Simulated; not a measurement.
# Molecular dynamics of Li15O8, charge -1

input.yaml

```yaml
accuracy: low
crystal:
  lattice:
    - [0.0, 4.71954, 4.71954]
    - [4.71954, 0.0, 4.71954]
    - [4.71954, 4.71954, 0.0]
  atoms:
    - { symbol: Li, position: [0.13636769, 0.13946724, 0.05744635] }
    - { symbol: Li, position: [0.37609235, 0.41964958, 0.37949189] }
    - { symbol: O, position: [0.03002817, -0.07808465, -0.01270352] }
    - { symbol: Li, position: [0.09030588, 0.14622457, 0.63162627] }
    - { symbol: Li, position: [0.37677221, 0.40331099, 0.87820154] }
    - { symbol: O, position: [-0.00075382, -0.01048611, 0.50737772] }
    - { symbol: Li, position: [0.16390232, 0.66157091, 0.13304838] }
    - { symbol: Li, position: [0.33288852, 0.84542316, 0.45926843] }
    - { symbol: O, position: [-0.07222476, 0.43458211, 0.030833] }
    - { symbol: Li, position: [0.09854445, 0.64585133, 0.61812086] }
    - { symbol: Li, position: [0.44595051, 0.87001324, 0.79532717] }
    - { symbol: O, position: [0.04571098, 0.43637924, 0.53308273] }
    - { symbol: Li, position: [0.55492452, 0.17815652, 0.17475574] }
    - { symbol: Li, position: [0.99905551, 0.28548464, 0.30558014] }
    - { symbol: O, position: [0.49371629, 0.05729244, -0.0297317] }
    - { symbol: Li, position: [0.61149212, 0.16072588, 0.61336214] }
    - { symbol: Li, position: [0.82194008, 0.45587194, 0.82100383] }
    - { symbol: O, position: [0.53296748, -0.01025832, 0.5013988] }
    - { symbol: Li, position: [0.59033661, 0.67291921, 0.16410706] }
    - { symbol: Li, position: [0.8794757, 0.8673343, 0.3728101] }
    - { symbol: O, position: [0.47289476, 0.51776409, 0.02106692] }
    - { symbol: Li, position: [0.94385077, 0.87094849, 0.83012911] }
    - { symbol: O, position: [0.47731709, 0.5452553, 0.5097176] }
total_charge: -1
basis:
  ecutwfc: 420.0
kpoints:
  mp_grid: { grid: [2, 2, 2] }
hamiltonian:
  xc: lda
scf:
  occupations: { method: fermi_dirac, width: 0.05 }
  lower_state_search: "off"
  max_iter: 71
md:
  timestep: 15.0
  n_steps: 70
  ensemble: nvt_langevin
  temperature: 1950.0
  initial_velocities: maxwell_boltzmann
  seed: 873950
  friction: 0.02
```

Command:

```bash
$ dft run input.yaml --threads 1 --pin off --max-ram 3072MiB --backend cpu --events-out ev --progress --plain --runs-dir out
```

It goes on from the last frame of an earlier run, with new velocities.

Output, in part (step lines):

```
md step     0: t =     0.00 fs  T =  1865.2 K  F+E_penalty+E_count = -7481.47054284 eV  E_kin = 5.545254 eV  (11 SCF iters)
md step     1: t =    15.00 fs  T =  2244.9 K  F+E_penalty+E_count = -7479.10895264 eV  E_kin = 6.673961 eV  (12 SCF iters)
md step     2: t =    30.00 fs  T =  4934.8 K  F+E_penalty+E_count = -7469.35535438 eV  E_kin = 14.671146 eV  (14 SCF iters)
md step     3: t =    45.00 fs  T = 2306757.3 K  F+E_penalty+E_count = -7372.81641658 eV  E_kin = 6857.943360 eV  (18 SCF iters)
md step     4: t =    60.00 fs  T = 6461795.9 K  F+E_penalty+E_count = -7356.48047384 eV  E_kin = 19210.789779 eV  (17 SCF iters)
md step     5: t =    75.00 fs  T = 119197716.2 K  F+E_penalty+E_count = -6944.68284142 eV  E_kin = 354372.423248 eV  (15 SCF iters)
md step     6: t =    90.00 fs  T = 249091993.4 K  F+E_penalty+E_count = -7300.27050476 eV  E_kin = 740545.508433 eV  (18 SCF iters)
md step     7: t =   105.00 fs  T = 152073365.1 K  F+E_penalty+E_count = -7121.54561312 eV  E_kin = 452111.069123 eV  (17 SCF iters)
md step     8: t =   120.00 fs  T = 155118503.6 K  F+E_penalty+E_count = -7061.26454403 eV  E_kin = 461164.205128 eV  (17 SCF iters)
md step     9: t =   135.00 fs  T = 166840585.6 K  F+E_penalty+E_count = -7290.61347512 eV  E_kin = 496013.720173 eV  (17 SCF iters)
md step    10: t =   150.00 fs  T = 134617424.4 K  F+E_penalty+E_count = -7110.85975379 eV  E_kin = 400214.906995 eV  (14 SCF iters)
md step    11: t =   165.00 fs  T = 417079288.2 K  F+E_penalty+E_count = -6730.10465511 eV  E_kin = 1239968.372007 eV  (19 SCF iters)
md step    12: t =   180.00 fs  T = 709842374.1 K  F+E_penalty+E_count = -7302.86100397 eV  E_kin = 2110347.163941 eV  (17 SCF iters)
md step    13: t =   195.00 fs  T = 422409525.7 K  F+E_penalty+E_count = -6932.13411734 eV  E_kin = 1255815.061214 eV  (14 SCF iters)
```

The run was cut off at its time limit. The temperature shot up to 7.1e+08 K, far beyond the bath's, so the integration failed: the time step of 15 fs is too long for the fastest motions that this run met, and the later frames carry no physical meaning.

Mean squared displacements from the first frame to the last, about the centre of mass: Li 802949.25 Å², O 315746.47 Å².

Last frame:

```xyz
23
Lattice="0.0000 4.7195 4.7195 4.7195 0.0000 4.7195 4.7195 4.7195 0.0000" Properties=species:S:1:pos:R:3
Li 591.767 109.695 638.262
Li 1251.699 -1875.469 -538.211
O 56.867 75.325 -29.468
Li -698.261 -1.650 -757.527
Li 101.186 174.585 -42.377
O -399.070 1010.569 506.089
Li -154.039 133.489 115.290
Li -53.797 31.632 162.899
O -103.265 -204.208 -203.035
Li -5.064 -25.382 -3.773
Li -26.997 55.229 -55.341
O -367.714 784.043 47.965
Li 205.544 -439.617 -134.000
Li 151.347 65.382 -45.690
O -139.505 32.425 -8.699
Li 57.129 98.150 -83.200
Li 397.073 -594.023 -34.165
O -386.226 -208.554 123.749
Li -164.521 78.960 59.493
Li -58.408 -1.717 15.255
O -18.094 -33.835 15.687
Li 1714.128 -924.246 -207.322
O -42.243 -55.294 -3.281
```

The run took 19 min on 1 thread of Intel(R) Xeon(R) Platinum 8488C (Sapphire Rapids), with other jobs on the host, peak memory 0.61 GiB.
